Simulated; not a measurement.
# SnPt: a trial structure relaxed, part 3 of 3

Where does SnPt go from the start given, CuAu (L1_0) type (P4/mmm, No. 123)?

DFT PBE, scalar-relativistic, plane waves, PAW. Earlier steps stand in the parts before.

**6. Changed: mp_grid.grid [5, 5, 5], pseudopotentials.kind nc, ecutwfc left out**

Contents of input.yaml:

```yaml
crystal:
  lattice:
    - [3.3778472657, 0.0, 0.0]
    - [0.0, 3.3778472657, 0.0]
    - [0.0, 0.0, 3.3845275158]
  atoms:
    - { symbol: Sn, position: [0.5, 0.5, 0.5] }
    - { symbol: Pt, position: [0.0, 0.0, 0.0] }
kpoints:
  mp_grid: { grid: [5, 5, 5] }
hamiltonian:
  xc: pbe
  pseudopotentials: { kind: nc }
scf:
  occupations: { method: gaussian, width: 0.1 }
output:
  forces: true
  eigenvalues: true
  stress: true
```

Command:

```console
> dft run input.yaml --threads 1 --pin off --max-ram 2560MiB --backend cpu --events-out ev --progress --plain --runs-dir out
```

The log of the run, cut to the lines that bear on the results:

```text
Warning: RAYON_NUM_THREADS=1 ignored (pool sized by the plan → 1); use --threads N
[...]
Pseudopotentials: kind: nc
Pseudopotential: Sn, nc, valence charge 14, recommended cutoff 979.609905 eV (normal), Sn.nc.paw
Pseudopotential: Pt, nc, valence charge 18, recommended cutoff 1142.878222 eV (normal), Pt.nc.paw
Functional definition: PBE
[...]
Crystal: 2 atoms, lattice volume = 38.617 Å³
[...]
--- Stress (GPa, compression-positive) ---
       -0.268512       0.000000       0.000000
        0.000000      -0.268512       0.000000
        0.000000       0.000000      -0.369863
  P = ⅓ Tr σ = -0.3023 GPa (-3.023 kbar)
--- Band table (eV; the first three rows and the last of 18) ---
  k-point 0: bands = ["-80.8798", "-35.0721", "-35.0713", "-35.0713", "-4.4367", "-4.4349", "-4.2826", "-4.2826", "-4.2822", "5.6984", "13.1743", "13.1759", "15.0350", "15.0350", "15.0418", "19.3401", "19.3888", "19.3888", "21.8754", "26.4933"]
[...]
```

Run time: 4.5 s. Hardware: 1 thread of Arm Neoverse V1, shared host; peak memory 0.3 GiB.

```tsv
run	ending	energy change	pressure (GPa)	gap (eV)	force (eV/Å)	cycles	time
step 5	converged	-	0.0	0.00	0.00	-	1.7 min
variant	converged	not comparable	-0.3	0.00	0.00	7	4.5 s
```

A change of potentials puts the total energy on another scale; the pressure goes from 0.0 to -0.3 GPa. The k-point mesh and cutoff changed too.

**7. Results**

The summary covers parts 1 to 3. Changes of volume or cell count from the first structure of part 1.

Formation energies count from the elements, computed with the same settings in runs not shown here.

Rows marked E are candidates relaxed earlier by the same steps.

```
candidate                                                    start  space group at the end  atoms  volume (Å³/atom)  energy above the lowest (meV/atom)  gap on the mesh (eV)  formation energy (eV/atom)
       E1  structure reported for this formula (P6_3/mmc, No. 194)                P6_3/mmc      4             20.89                                 0.0                  0.00                      -0.564
        A                       CuAu (L1_0) type (P4/mmm, No. 123)                   Pm-3m      2             19.31                               355.1                  0.00                      -0.209
```

E1 (P6_3/mmc) is lowest, 355 meV/atom under A. The ranking holds among these candidates alone. Candidate A ended in another space group than at the start: P4/mmm to Pm-3m. With -0.56 eV/atom the lowest lies under the elements, which doesn't yet make it stable against other compounds of them. Spin-orbit coupling is left out for Pt.
